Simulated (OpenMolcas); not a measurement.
# Re³⁺ among point charges: CASSCF and CASPT2 levels and susceptibility, part 2 of 2

Aim: the splitting of the states of Re³⁺ in the field of 4 point charges, its lowest levels with spin-orbit coupling and its magnetic susceptibility.

OpenMolcas 26.06; ANO-RCC-VDZP, DKH2, active space 4 electrons in 5 orbitals (5d), orbitals: per spin and parity. Surroundings: 4 point charges of -1.2 e arranged as a tetrahedron (Td), 2.16 Å from the ion. The steps go on from the part before.

**7. CASPT2: IPEA 0.25, imaginary shift 0.1 (closed shells correlated: 4f 5s 5p)**

a.inp

```
>>> COPY JOB001 $Project.JobIph
&CASPT2
Multistate=5 1 2 3 4 5
NoMult
Frozen=23
IPEA=0.25
Imaginary=0.1
MaxIter=60
WThr=0.0 0.3 0.05
PrWF=0.5
NoMix
>>> COPY JOB002 $Project.JobIph
&CASPT2
Multistate=45 1 2 3 4 5 6 7 8 9 10 11 12 13 14 15 16 17 18 19 20 21 22
23 24 25 26 27 28 29 30 31 32 33 34 35 36 37 38 39 40 41 42 43 44 45
NoMult
Frozen=23
IPEA=0.25
Imaginary=0.1
MaxIter=60
WThr=0.0 0.3 0.05
PrWF=0.5
NoMix
>>> COPY JOB003 $Project.JobIph
&CASPT2
Multistate=50 1 2 3 4 5 6 7 8 9 10 11 12 13 14 15 16 17 18 19 20 21 22
23 24 25 26 27 28 29 30 31 32 33 34 35 36 37 38 39 40 41 42 43 44 45 46
47 48 49 50
NoMult
Frozen=23
IPEA=0.25
Imaginary=0.1
MaxIter=60
WThr=0.0 0.3 0.05
PrWF=0.5
NoMix
```

Output:

```text
Orbital specifications:
      -----------------------

      Symmetry species                           1
                                                 a
      Frozen orbitals                           23
      Inactive orbitals                         11
      Active orbitals                            5
      Secondary orbitals                        29
      Deleted orbitals                           0
      Number of basis functions                 68
Type of calculation                        SS-CASPT2
      Fock operator                              state-specific
      IPEA shift                                 0.25
      Real shift                                 0.00
      Imaginary shift                            0.10
      The input orbitals will be transformed to quasi-canonical
Reference energy:      -16678.3192666177
      E2 (Non-variational):      -0.7625577778
      Shift correction:          -0.0001151288
      E2 (Variational):          -0.7626729066
      Total energy:          -16679.0819395243
      Residual norm:              0.0000004368
      Reference weight:           0.92680
      Contributions to the CASPT2 correlation energy
      Active & Virtual Only:         -0.0205425575
      One Inactive Excited:          -0.1505461771
      Two Inactive Excited:          -0.5914690432
Reference energy:      -16678.3192666177
      E2 (Non-variational):      -0.7625307510
      Shift correction:          -0.0001152653
      E2 (Variational):          -0.7626460163
      Total energy:          -16679.0819126340
      Residual norm:              0.0000003831
      Reference weight:           0.92681
      Contributions to the CASPT2 correlation energy
      Active & Virtual Only:         -0.0205345401
      One Inactive Excited:          -0.1505256797
      Two Inactive Excited:          -0.5914705312
::    CASPT2 Root  1     Total energy: -16679.08193952
::    CASPT2 Root  2     Total energy: -16679.08191263
::    CASPT2 Root  3     Total energy: -16679.08195114
::    CASPT2 Root  4     Total energy: -16679.06933689
::    CASPT2 Root  5     Total energy: -16679.06936131
Orbital specifications:
      -----------------------

      Symmetry species                           1
                                                 a
      Frozen orbitals                           23
      Inactive orbitals                         11
      Active orbitals                            5
      Secondary orbitals                        29
      Deleted orbitals                           0
      Number of basis functions                 68
Type of calculation                        SS-CASPT2
      Fock operator                              state-specific
      IPEA shift                                 0.25
      Real shift                                 0.00
      Imaginary shift                            0.10
      The input orbitals will be transformed to quasi-canonical
Reference energy:      -16678.2539074652
      E2 (Non-variational):      -0.7646135853
      Shift correction:          -0.0001609882
      E2 (Variational):          -0.7647745736
      Total energy:          -16679.0186820388
      Residual norm:              0.0000001720
      Reference weight:           0.92446
      Contributions to the CASPT2 correlation energy
      Active & Virtual Only:         -0.0240832149
      One Inactive Excited:          -0.1480847175
      Two Inactive Excited:          -0.5924456530
Reference energy:      -16678.2539074652
      E2 (Non-variational):      -0.7642959996
      Shift correction:          -0.0001546691
      E2 (Variational):          -0.7644506687
      Total energy:          -16679.0183581339
      Residual norm:              0.0000001625
      Reference weight:           0.92476
      Contributions to the CASPT2 correlation energy
      Active & Virtual Only:         -0.0239105990
      One Inactive Excited:          -0.1479976567
      Two Inactive Excited:          -0.5923877439
::    CASPT2 Root  1     Total energy: -16679.01868204
::    CASPT2 Root  2     Total energy: -16679.01835813
::    CASPT2 Root  3     Total energy: -16679.01805973
::    CASPT2 Root  4     Total energy: -16679.01310763
::    CASPT2 Root  5     Total energy: -16679.01301493
::    CASPT2 Root  6     Total energy: -16679.01281875
::    CASPT2 Root  7     Total energy: -16679.00905018
::    CASPT2 Root  8     Total energy: -16679.00931015
::    CASPT2 Root  9     Total energy: -16679.00896010
::    CASPT2 Root 10     Total energy: -16679.00404850
::    CASPT2 Root 11     Total energy: -16679.00417912
::    CASPT2 Root 12     Total energy: -16679.00388916
::    CASPT2 Root 13     Total energy: -16679.00396665
::    CASPT2 Root 14     Total energy: -16679.00388034
::    CASPT2 Root 15     Total energy: -16679.00738778
::    CASPT2 Root 16     Total energy: -16679.00697619
::    CASPT2 Root 17     Total energy: -16679.00762998
::    CASPT2 Root 18     Total energy: -16678.99603537
::    CASPT2 Root 19     Total energy: -16678.99607484
::    CASPT2 Root 20     Total energy: -16678.99599345
::    CASPT2 Root 21     Total energy: -16678.99746938
::    CASPT2 Root 22     Total energy: -16678.99741452
::    CASPT2 Root 23     Total energy: -16678.99751598
::    CASPT2 Root 24     Total energy: -16678.99708108
::    CASPT2 Root 25     Total energy: -16678.99175447
::    CASPT2 Root 26     Total energy: -16678.99216727
::    CASPT2 Root 27     Total energy: -16678.98553228
::    CASPT2 Root 28     Total energy: -16678.98399979
::    CASPT2 Root 29     Total energy: -16678.98395044
::    CASPT2 Root 30     Total energy: -16678.98386785
Orbital specifications:
      -----------------------

      Symmetry species                           1
                                                 a
      Frozen orbitals                           23
      Inactive orbitals                         11
      Active orbitals                            5
      Secondary orbitals                        29
      Deleted orbitals                           0
      Number of basis functions                 68
Type of calculation                        SS-CASPT2
      Fock operator                              state-specific
      IPEA shift                                 0.25
      Real shift                                 0.00
      Imaginary shift                            0.10
      The input orbitals will be transformed to quasi-canonical
Reference energy:      -16678.2288677318
      E2 (Non-variational):      -0.7617337890
      Shift correction:          -0.0001144980
      E2 (Variational):          -0.7618482869
      Total energy:          -16678.9907160188
      Residual norm:              0.0000003809
      Reference weight:           0.92717
      Contributions to the CASPT2 correlation energy
      Active & Virtual Only:         -0.0231441116
      One Inactive Excited:          -0.1462055758
      Two Inactive Excited:          -0.5923841016
Reference energy:      -16678.2206360479
      E2 (Non-variational):      -0.7638377287
      Shift correction:          -0.0001202597
      E2 (Variational):          -0.7639579884
      Total energy:          -16678.9845940363
      Residual norm:              0.0000009705
      Reference weight:           0.92629
      Contributions to the CASPT2 correlation energy
      Active & Virtual Only:         -0.0226173761
      One Inactive Excited:          -0.1495724458
      Two Inactive Excited:          -0.5916479067
::    CASPT2 Root  1     Total energy: -16678.99071602
::    CASPT2 Root  2     Total energy: -16678.98459404
::    CASPT2 Root  3     Total energy: -16678.98494070
::    CASPT2 Root  4     Total energy: -16678.98531798
::    CASPT2 Root  5     Total energy: -16678.97750950
::    CASPT2 Root  6     Total energy: -16678.97718419
::    CASPT2 Root  7     Total energy: -16678.97721892
::    CASPT2 Root  8     Total energy: -16678.97406509
::    CASPT2 Root  9     Total energy: -16678.97432425
::    CASPT2 Root 10     Total energy: -16678.97302873
::    CASPT2 Root 11     Total energy: -16678.96785823
::    CASPT2 Root 12     Total energy: -16678.96838526
::    CASPT2 Root 13     Total energy: -16678.96837173
::    CASPT2 Root 14     Total energy: -16678.96838061
::    CASPT2 Root 15     Total energy: -16678.96948081
::    CASPT2 Root 16     Total energy: -16678.96970774
::    CASPT2 Root 17     Total energy: -16678.96950400
::    CASPT2 Root 18     Total energy: -16678.96199625
::    CASPT2 Root 19     Total energy: -16678.96196538
::    CASPT2 Root 20     Total energy: -16678.96000091
::    CASPT2 Root 21     Total energy: -16678.95987772
::    CASPT2 Root 22     Total energy: -16678.95999408
::    CASPT2 Root 23     Total energy: -16678.96358856
::    CASPT2 Root 24     Total energy: -16678.96326700
::    CASPT2 Root 25     Total energy: -16678.96474713
::    CASPT2 Root 26     Total energy: -16678.95326192
::    CASPT2 Root 27     Total energy: -16678.94916782
::    CASPT2 Root 28     Total energy: -16678.94961128
::    CASPT2 Root 29     Total energy: -16678.93771736
::    CASPT2 Root 30     Total energy: -16678.93350462
```

This run took 58 s in all on 1 thread of Arm Neoverse N1, shared host.

SS-CASPT2: lowest energy less the reference's lowest, -0.7627 hartree; reference weights 0.895 to 0.927.

States without spin-orbit coupling:

```tsv
state	degeneracy	E (cm-1)	free-ion L (%)
5T2	3	0	D (100)
5E	2	2762	D (100)
3T1	3	13952	H (71)
3T2	3	15134	H (85)
3T1	3	15984	H (69)
3T1	3	16373	P (66)
3E	2	17080	H (91)
3T2	3	17124	G (64)
3T2	3	18539	F (63)
3A2	1	18623	F (100)
3T1	3	18853	F (40)
3E	2	19747	G (90)
1A1	1	20020	I (53)
3A1	1	21158	G (100)
1T1	3	21285	I (71)
3T1	3	21507	G (59)
3T2	3	22873	D (97)
1T2	3	22964	I (97)
1E	2	23646	G (59)
1A1	1	23902	I (45)
3E	2	24624	D (97)
1T1	3	24662	G (71)
1T2	3	24922	I (84)
1A2	1	25037	I (99)
```

With spin-orbit coupling:

| E (cm-1) | Degeneracy | Label | 2S+1 |
| --- | --- | --- | --- |
| 0 | 1 | A1 | 5 |
| 3210 | 3 | T1 | 5 |
| 5900 | 3 | T2 | 5 |
| 6690 | 2 | E | 5 |
| 8330 | 3 | T1 | 5 |
| 9160 | 3 | T2 | 5 |
| 10560 | 1 | A2 | 5 |
| 11310 | 3 | T2 | 5 |
| 11480 | 2 | E | 5 |
| 11650 | 3 | T1 | 5 |
| 11730 | 1 | A1 | 5 |
| 15860 | 1 | A1 | 3 |
| 18400 | 2 | E | 3 |
| 18570 | 3 | T1 | 3 |
| 19130 | 3 | T2 | 3 |
| 19330 | 1 | A1 | 3 |
| 20560 | 1 | A2 | 3 |
| 21530 | 3 | T1 | 3 |
| 21610 | 3 | T2 | 3 |
| 22580 | 3 | T1 | 3 |
| 22610 | 3 | T2 | 3 |
| 22720 | 2 | E | 3 |
| 23500 | 3 | T1 | 3 |
| 23620 | 3 | T2 | 3 |

Powder χT (cm³ K/mol): 0.00 at 2 K, 0.00 at 5 K, 0.00 at 10 K, 0.01 at 20 K, 0.01 at 50 K, 0.03 at 100 K, 0.04 at 150 K, 0.06 at 200 K, 0.07 at 250 K, 0.08 at 300 K.

**8. The methods side by side**

A. CASSCF
B. SS-CASPT2, IPEA 0.25, imaginary shift 0.1 (closed shells correlated: 4f 5s 5p)

```tsv
method	ground state	first state of that spin (cm-1)	first gap with spin-orbit (cm-1)	χT at 300 K
A	5T2	5E 2556	2939.0	0.10
B	5T2	5E 2762	3209.6	0.08
```

**9. Results**

The summary covers parts 1 to 2.

```
                                            quantity                                                                           value
                                              method  SS-CASPT2, IPEA 0.25, imaginary shift 0.1 (closed shells correlated: 4f 5s 5p)
                              spin-free ground state                                                 5T2, 3-fold in its orbital part
first state of the same spin within the active space                                                                 5E at 2760 cm⁻¹
                                        lowest level                                                                       1-fold A1
                                          next level                                                                     3209.6 cm⁻¹
                                         χT at 300 K                                                                  0.08 cm³ K/mol
                           effective moment at 300 K                                                                         0.82 μB
```

Cost by method:

```tsv
method	time of its own steps	time with the reference
A. CASSCF	46 s	46 s
B. SS-CASPT2, IPEA 0.25, imaginary shift 0.1, +4f 5s 5p	58 s	1.7 min
```

Times are of one thread on a shared host.

In words: The spin-free ground state (5T2) comes to 100 % from free-ion D terms and keeps the highest spin of the shell. χT at 300 K is 0.08, against 3.01 cm³ K/mol for the spin alone, so spin-orbit coupling lowers it. An active space of the d shell alone favours high spin; real ions in strong fields can be low spin. CASPT2 does not keep the components of a term degenerate, and the means are used. The field of point charges can differ much from that of real complexes. This is an electrostatic model: the charges have no orbitals.
